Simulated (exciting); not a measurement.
Crystal: AlOs.

```
CELL_PARAMETERS angstrom
2.99791 0.00000 0.00000
0.00000 2.99791 0.00000
0.00000 0.00000 2.99791
ATOMIC_POSITIONS crystal
Os 0.49555 0.50480 0.51871
Al 0.98662 0.99057 0.00358
```

The cell comes from a database or a generator and needn't be the stable form of this composition.

The cell isn't the ideal one: atoms moved at random, drawn with an rms of 0.05 Å.

```yaml
Program: exciting sodium
Task: relaxation of the atoms
Functional: LDA
Potentials_or_basis: all-electron LAPW+lo, shipped species files, valence relativity iora*
rgkmax: 7.8
k_mesh: 4 × 4 × 4
Occupations: gaussian, width 0.1 eV
Spin: no spin polarisation
```

At the start: volume 13.47 Å³/atom.

Task: How do energy, volume and symmetry change on relaxing?

Result: Over 3 steps the energy falls by 9.6 meV/atom; space group Pm-3m (No. 221, to 0.05 Å).

The path:
| step | energy change (eV) | largest force (eV/Å) |
| --- | --- | --- |
| 1 | 0.0000 | 0.5712 |
| 2 | -0.0060 | 0.4708 |
| 3 | -0.0191 | 0.0074 |

Final structure:
```cif
data_structure
_symmetry_space_group_name_H-M 'P 1'
_symmetry_Int_Tables_number 1
_cell_length_a 2.9979
_cell_length_b 2.9979
_cell_length_c 2.9979
_cell_angle_alpha 90.000
_cell_angle_beta 90.000
_cell_angle_gamma 90.000
_cell_volume 26.94
loop_
_atom_site_label
_atom_site_type_symbol
_atom_site_fract_x
_atom_site_fract_y
_atom_site_fract_z
_atom_site_occupancy
Os1 Os 0.49117 0.49777 0.51123 1
Al1 Al 0.99101 0.99760 0.01106 1
```

Caveat: the k mesh is coarse (spacing up to 0.52 Å⁻¹), so the values aren't converged; the log's total energy holds no entropy term; the free energy is that total less TS from the occupations.

Time and hardware: the LDA relaxation behind this (2 atoms in its input) took 3 min of wall time on one thread of Intel Xeon 6975P-C (Granite Rapids). Command: `OMP_NUM_THREADS=1 exciting_smp`. The host was shared, so the time is rough.
